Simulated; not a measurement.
# CH₆FNSi₂: single points with varied inputs, part 2 of 2

Gaussian basis; the settings change from run to run.

## (6) CAM-B3LYP/def2-SVPD

This run has atoms shaken by 0.08 Å, D3(BJ) with three-body dispersion, relativity set to none, the search for lower states set to full.

The input, in.yaml:

```yaml
crystal:
  periodic: [false, false, false]
  atoms:
    - {symbol: N, position_ang: [0.526942, 1.681474, 0.714255]}
    - {symbol: Si, position_ang: [0.540016, 0.007350, 0.577172]}
    - {symbol: F, position_ang: [1.159816, -0.685987, 1.954536]}
    - {symbol: C, position_ang: [-1.027608, -0.753296, -0.008862]}
    - {symbol: Si, position_ang: [0.477097, -0.880748, -1.277635]}
    - {symbol: H, position_ang: [1.306835, 2.148210, 0.722402]}
    - {symbol: H, position_ang: [-0.218349, 2.081248, 1.473205]}
    - {symbol: H, position_ang: [-1.317808, -1.753350, 0.384635]}
    - {symbol: H, position_ang: [-1.865941, -0.041937, -0.360647]}
    - {symbol: H, position_ang: [0.103087, 0.039756, -2.632907]}
    - {symbol: H, position_ang: [0.860938, -2.226479, -1.741651]}
basis:
  gaussian: {orbitals: def2-SVPD}
hamiltonian: {xc: {name: CAM-B3LYP}, dispersion: d3bjatm, pseudopotentials: {relativity: none}}
scf: {lower_state_search: full}
output: {forces: true}
```

Run with:

```bash
$ dft run in.yaml --threads 4 --pin off --events-out ev --progress --plain --max-ram 10444MiB
```

Output (excerpt; [...] marks lines left out):

```text
Functional definition: CAM-B3LYP
  name "CAM-B3LYP"
  cite "Yanai, Tew & Handy, Chem. Phys. Lett. 393, 51 (2004) doi:10.1016/j.cplett.2004.06.011"
  cite "Iikura, Tsuneda, Yanai & Hirao, J. Chem. Phys. 115, 3540 (2001) doi:10.1063/1.1383587"
  cite "Becke, Phys. Rev. A 38, 3098 (1988) doi:10.1103/PhysRevA.38.3098"
  cite "Lee, Yang & Parr, Phys. Rev. B 37, 785 (1988) doi:10.1103/PhysRevB.37.785"
  cite "Vosko, Wilk & Nusair, Can. J. Phys. 58, 1200 (1980) doi:10.1139/p80-159"
[...]
  # Exact exchange under (alpha + beta erf(omega r))/r, Becke's under what is left of 1/r.
[...]
1387 factors; their error is unknown
608 factors; integrals over basis functions are off by at most 2.1e-5 eV
[...]
mean field -21086.66067823 eV, -774.9204868731 hartree, gradient 4.0e-5 eV, S^2 0.000000; 0 other end points of the search recorded, 0 dependent functions left out
[...]
Atom 1 at     0.540016     0.007350     0.577172 Å, force     0.069063     0.598956     3.929162 eV/Å
Atom 2 at     1.159816    -0.685987     1.954536 Å, force    -0.050304    -0.024239    -0.581810 eV/Å
Atom 3 at    -1.027608    -0.753296    -0.008862 Å, force    -0.587760     0.462606    -0.766753 eV/Å
Atom 4 at     0.477097    -0.880748    -1.277635 Å, force    -1.355823    -0.237509    -5.175880 eV/Å
Atom 5 at     1.306835     2.148210     0.722402 Å, force     5.628460     3.702066     0.060164 eV/Å
Atom 6 at    -0.218349     2.081248     1.473205 Å, force     2.559590    -1.150991    -2.569973 eV/Å
Atom 7 at    -1.317808    -1.753350     0.384635 Å, force    -0.114172     0.695987    -0.157918 eV/Å
Atom 8 at    -1.865941    -0.041937    -0.360647 Å, force     1.096046    -1.326616     0.663921 eV/Å
Atom 9 at     0.103087     0.039756    -2.632907 Å, force     0.768832    -1.150739     1.888822 eV/Å
Atom 10 at     0.860938    -2.226479    -1.741651 Å, force     0.114222    -0.165028     0.150848 eV/Å
Dipole moment:    -0.043343     0.275849    -0.072704 e Å
```

It took 1.2 s on 4 threads of AMD EPYC 9R45, shared host; peak memory 0.53 GiB.

Largest force 8.637 eV/Å, dipole 1.39 D.

## (7) BLYP/6-31++G**

Set apart from the defaults: charge +1, multiplicity 2, restricted open-shell orbitals, D3(BJ) dispersion.

The input, in.yaml:

```yaml
crystal:
  periodic: [false, false, false]
  atoms:
    - {symbol: N, position_ang: [0.442455, 1.754077, 0.852686]}
    - {symbol: Si, position_ang: [0.476326, 0.071867, 0.657489]}
    - {symbol: F, position_ang: [1.108548, -0.728594, 1.893242]}
    - {symbol: C, position_ang: [-1.054869, -0.707162, -0.041581]}
    - {symbol: Si, position_ang: [0.356990, -0.869189, -1.361108]}
    - {symbol: H, position_ang: [1.266978, 2.313403, 0.712170]}
    - {symbol: H, position_ang: [-0.213143, 2.198914, 1.475537]}
    - {symbol: H, position_ang: [-1.372472, -1.663064, 0.374096]}
    - {symbol: H, position_ang: [-1.906737, -0.080162, -0.297623]}
    - {symbol: H, position_ang: [0.182877, -0.083040, -2.606937]}
    - {symbol: H, position_ang: [0.778246, -2.264251, -1.637270]}
basis:
  gaussian: {orbitals: "6-31++G**"}
total_charge: 1
magnetization: {spin_polarized: false, initial_magnetization: 1}
hamiltonian: {xc: {name: BLYP}, dispersion: d3bj}
```

Same command.

Output (excerpt; [...] marks lines left out):

```text
Functional definition: BLYP
  name "BLYP"
  cite "Becke, Phys. Rev. A 38, 3098 (1988) doi:10.1103/PhysRevA.38.3098"
  cite "Lee, Yang & Parr, Phys. Rev. B 37, 785 (1988) doi:10.1103/PhysRevB.37.785"
[...]
1382 factors; their error is unknown
[...]
mean field -21087.52765627 eV, -774.9523477285 hartree, gradient 1.8e-5 eV, S^2 0.750000; 7 other end points of the search recorded, 0 dependent functions left out
reference -21087.52813236 eV, -774.9523652243 hartree; 28, 27 occupied and 111, 112 virtual orbitals, 1382 factors
Total energy: -21088.08398753 eV, -774.9727925249 hartree
```

Wall time 3.1 s (4 threads of AMD EPYC 9R45, shared host); peak memory 0.51 GiB.

## (8) RPBE/aug-cc-pVTZ

This run has multiplicity 3, a grid of angular degree 23, D4 dispersion, high accuracy, the search for lower states set to light.

in.yaml: that of step 7 with these lines changed.

```diff
@@ -15,5 +15,6 @@
 basis:
-  gaussian: {orbitals: "6-31++G**"}
-total_charge: 1
-magnetization: {spin_polarized: false, initial_magnetization: 1}
-hamiltonian: {xc: {name: BLYP}, dispersion: d3bj}
+  gaussian: {orbitals: aug-cc-pVTZ, final_grid: {core_spheres: 8, valence_spheres: 7, degree: 23}}
+magnetization: {spin_polarized: true, initial_magnetization: 2}
+hamiltonian: {xc: {name: RPBE}, dispersion: d4}
+accuracy: high
+scf: {lower_state_search: light}
```

Launched as before.

Output (excerpt; [...] marks lines left out):

```text
Functional definition: RPBE
  name "RPBE"
  cite "Hammer, Hansen & Nørskov, Phys. Rev. B 59, 7413 (1999) doi:10.1103/PhysRevB.59.7413"
  cite "Perdew, Burke & Ernzerhof, Phys. Rev. Lett. 77, 3865 (1996) doi:10.1103/PhysRevLett.77.3865"
[...]
5693 factors; integrals over basis functions are off by at most 3.7e-9 eV
[...]
mean field -21095.36858640 eV, -775.2404965960 hartree, gradient 3.9e-8 eV, S^2 2.005870; 6 other end points of the search recorded, 0 dependent functions left out
reference -21095.36859334 eV, -775.2404968508 hartree; 29, 27 occupied and 347, 349 virtual orbitals, 5693 factors
Total energy: -21096.24288529 eV, -775.2726264874 hartree
```

Run time: 16 s. Hardware: 4 threads of AMD EPYC 9R45, shared host; peak memory 5.2 GiB.

⟨S²⟩ 2.006.

## (9) revPBE0/ANO-RCC-VTZP

This run has density fitting with def2-universal-jkfit, the search for lower states set to off.

in.yaml: that of step 8 with these lines changed.

```diff
@@ -15,6 +15,5 @@
 basis:
-  gaussian: {orbitals: aug-cc-pVTZ, final_grid: {core_spheres: 8, valence_spheres: 7, degree: 23}}
-magnetization: {spin_polarized: true, initial_magnetization: 2}
-hamiltonian: {xc: {name: RPBE}, dispersion: d4}
-accuracy: high
-scf: {lower_state_search: light}
+  gaussian: {orbitals: ANO-RCC-VTZP, fitting: {mean_field: def2-universal-jkfit}}
+hamiltonian: {xc: {name: revPBE0}}
+scf: {lower_state_search: off}
+output: {forces: true}
```

Same command.

Output (excerpt; [...] marks lines left out):

```text
Functional definition: revPBE0
  name "revPBE0"
  cite "Zhang & Yang, Phys. Rev. Lett. 80, 890 (1998) doi:10.1103/PhysRevLett.80.890"
  cite "Adamo & Barone, J. Chem. Phys. 110, 6158 (1999) doi:10.1063/1.478522"
  cite "Perdew, Burke & Ernzerhof, Phys. Rev. Lett. 77, 3865 (1996) doi:10.1103/PhysRevLett.77.3865"
[...]
593 factors; integrals over basis functions are off by at most 5.7e-1 eV
[...]
mean field -21132.98865196 eV, -776.6230085054 hartree, gradient 2.8e-6 eV, S^2 0.000000; 0 other end points of the search recorded, 0 dependent functions left out
[...]
reference -21132.98872092 eV, -776.6230110397 hartree; 28, 28 occupied and 214, 214 virtual orbitals, 593 factors
Total energy: -21132.98872092 eV, -776.6230110397 hartree
Relativity: scalar
Atom 0 at     0.442455     1.754077     0.852686 Å, force    -0.001418     0.288188     0.044946 eV/Å
[...]
Atom 2 at     1.108548    -0.728594     1.893242 Å, force     0.162711    -0.206125     0.335219 eV/Å
Atom 3 at    -1.054869    -0.707162    -0.041581 Å, force    -0.201814    -0.056561     0.022187 eV/Å
Atom 4 at     0.356990    -0.869189    -1.361108 Å, force     0.069465    -0.056813    -0.146651 eV/Å
Atom 5 at     1.266978     2.313403     0.712170 Å, force    -0.026121     0.001654     0.019114 eV/Å
Atom 6 at    -0.213143     2.198914     1.475537 Å, force     0.029032     0.003258    -0.011015 eV/Å
Atom 7 at    -1.372472    -1.663064     0.374096 Å, force    -0.005920     0.014984    -0.006585 eV/Å
Atom 8 at    -1.906737    -0.080162    -0.297623 Å, force     0.002877    -0.014937     0.010060 eV/Å
Atom 9 at     0.182877    -0.083040    -2.606937 Å, force    -0.002338     0.008532    -0.028543 eV/Å
Atom 10 at     0.778246    -2.264251    -1.637270 Å, force     0.009589    -0.024984    -0.015529 eV/Å
Dipole moment:    -0.130367     0.369166    -0.028985 e Å
Checks for a lower state left out: stability, starts, cluster_reference, orbital_swaps, neighbouring_geometries, increment
```

Wall time 1.6 s (4 threads of AMD EPYC 9R45, shared host); peak memory 0.57 GiB.

Largest force 0.426 eV/Å, dipole 1.89 D.

## (10) PBEsol/def2-mTZVP

Set apart from the defaults: atoms shaken by 0.03 Å, density fitting with cc-pVTZ-jkfit, a point charge of 2.00 e beside it, high accuracy, the search for lower states set to off.

The input, in.yaml:

```yaml
crystal:
  periodic: [false, false, false]
  atoms:
    - {symbol: N, position_ang: [0.418273, 1.757887, 0.852216]}
    - {symbol: Si, position_ang: [0.484264, 0.100344, 0.679079]}
    - {symbol: F, position_ang: [1.111471, -0.661979, 1.860986]}
    - {symbol: C, position_ang: [-1.000836, -0.706127, -0.027210]}
    - {symbol: Si, position_ang: [0.362976, -0.899854, -1.437748]}
    - {symbol: H, position_ang: [1.279567, 2.319284, 0.741943]}
    - {symbol: H, position_ang: [-0.206952, 2.200640, 1.420357]}
    - {symbol: H, position_ang: [-1.392639, -1.639419, 0.411580]}
    - {symbol: H, position_ang: [-1.895719, -0.051317, -0.264175]}
    - {symbol: H, position_ang: [0.208755, -0.079866, -2.617447]}
    - {symbol: H, position_ang: [0.756519, -2.339433, -1.639422]}
basis:
  gaussian: {orbitals: def2-mTZVP, fitting: {mean_field: cc-pVTZ-jkfit}, point_charges: [{charge: 2.00, position_ang: [5.120, -0.227, -0.198]}]}
hamiltonian: {xc: {name: PBEsol}}
accuracy: high
scf: {lower_state_search: off}
output: {forces: true}
```

Launched as before.

Output (excerpt; [...] marks lines left out):

```text
Functional definition: PBEsol
  name "PBEsol"
  cite "Perdew et al., Phys. Rev. Lett. 100, 136406 (2008) doi:10.1103/PhysRevLett.100.136406"
  cite "Perdew, Burke & Ernzerhof, Phys. Rev. Lett. 77, 3865 (1996) doi:10.1103/PhysRevLett.77.3865"
  parent pbesol
[...]
659 factors; integrals over basis functions are off by at most 1.9e-1 eV
[...]
mean field -21038.99036910 eV, -773.1686353247 hartree, gradient 2.0e-8 eV, S^2 0.000000; 0 other end points of the search recorded, 0 dependent functions left out
[...]
reference -21038.99037368 eV, -773.1686354927 hartree; 28, 28 occupied and 91, 91 virtual orbitals, 659 factors
Total energy: -21038.99037368 eV, -773.1686354927 hartree
Atom 0 at     0.418273     1.757887     0.852216 Å, force     3.358777    -0.300058    -2.112894 eV/Å
Atom 1 at     0.484264     0.100344     0.679079 Å, force    -1.666274     0.377005    -2.716277 eV/Å
Atom 2 at     1.111471    -0.661979     1.860986 Å, force     1.820529    -1.744954     2.563535 eV/Å
Atom 3 at    -1.000836    -0.706127    -0.027210 Å, force    -0.683516     0.563713    -0.458195 eV/Å
Atom 4 at     0.362976    -0.899854    -1.437748 Å, force    -0.346802    -0.504860     1.584630 eV/Å
Atom 5 at     1.279567     2.319284     0.741943 Å, force    -0.670010    -0.085401     0.039280 eV/Å
Atom 6 at    -0.206952     2.200640     1.420357 Å, force    -2.531126     1.692799     2.110055 eV/Å
Atom 7 at    -1.392639    -1.639419     0.411580 Å, force     0.301003    -0.063184    -0.129772 eV/Å
Atom 8 at    -1.895719    -0.051317    -0.264175 Å, force     0.895686    -0.462027     0.003195 eV/Å
Atom 9 at     0.208755    -0.079866    -2.617447 Å, force    -0.027756     0.452512    -0.832195 eV/Å
Atom 10 at     0.756519    -2.339433    -1.639422 Å, force     0.099057     0.181419    -0.095050 eV/Å
Dipole moment:    -0.850997     0.362207    -0.010640 e Å
Checks for a lower state left out: stability, starts, cluster_reference, orbital_swaps, neighbouring_geometries, increment
```

Wall time 0.6 s (4 threads of AMD EPYC 9R45, shared host); peak memory 0.51 GiB.

Largest force 3.979 eV/Å, dipole 4.44 D.

## (11) All runs side by side

```tsv
level	charge	multiplicity	geometry	functions	energy (eV)	time
r2SCANh/def2-TZVP	0	1	shaken	203	-21096.684	4.2 s
revPBE/def2-TZVPP	0	3	relaxed	261	-21092.826	3.9 s
revPBE0/6-31G	0	1	relaxed, point charge	65	-21088.862	1.4 s
r2SCAN0/aug-cc-pVTZ	0	1	relaxed	376	-21096.516	3.4 s
CAM-B3LYP/def2-SVPD	0	1	shaken	159	-21086.881	1.2 s
BLYP/6-31++G**	1	2	relaxed	139	-21088.084	3.1 s
RPBE/aug-cc-pVTZ	0	3	relaxed	376	-21096.243	16 s
revPBE0/ANO-RCC-VTZP	0	1	relaxed	242	-21132.989	1.6 s
PBEsol/def2-mTZVP	0	1	shaken, point charge	119	-21038.990	0.6 s
```

## (12) Summary of results

What follows sums up all 2 parts.

```
                                         quantity                     value
                                             runs                         9
                                         quickest  PBEsol/def2-mTZVP, 0.6 s
                                          slowest    RPBE/aug-cc-pVTZ, 16 s
spread of total energies, same state and geometry                   36.5 eV
                  dipole, same state and geometry            1.87 to 1.89 D
```

**Reading.** Run time spans a factor of 27, from PBEsol/def2-mTZVP to RPBE/aug-cc-pVTZ. The jobs differ in tasks and options as well as level. Total energies at one charge and spin differ by 36 eV between levels, so only differences within one level mean anything. Some of these runs are scalar-relativistic and others not, which shifts the totals of all-electron atoms past neon by several eV an atom and more; core potentials, where a basis has them, take the core out of the total altogether. At the PBE0-D4/def2-TZVP geometry and in the same state, the sound runs without point charges leave forces up to 0.43 eV/Å (revPBE0/ANO-RCC-VTZP), against 8.6 eV/Å where the atoms were moved.
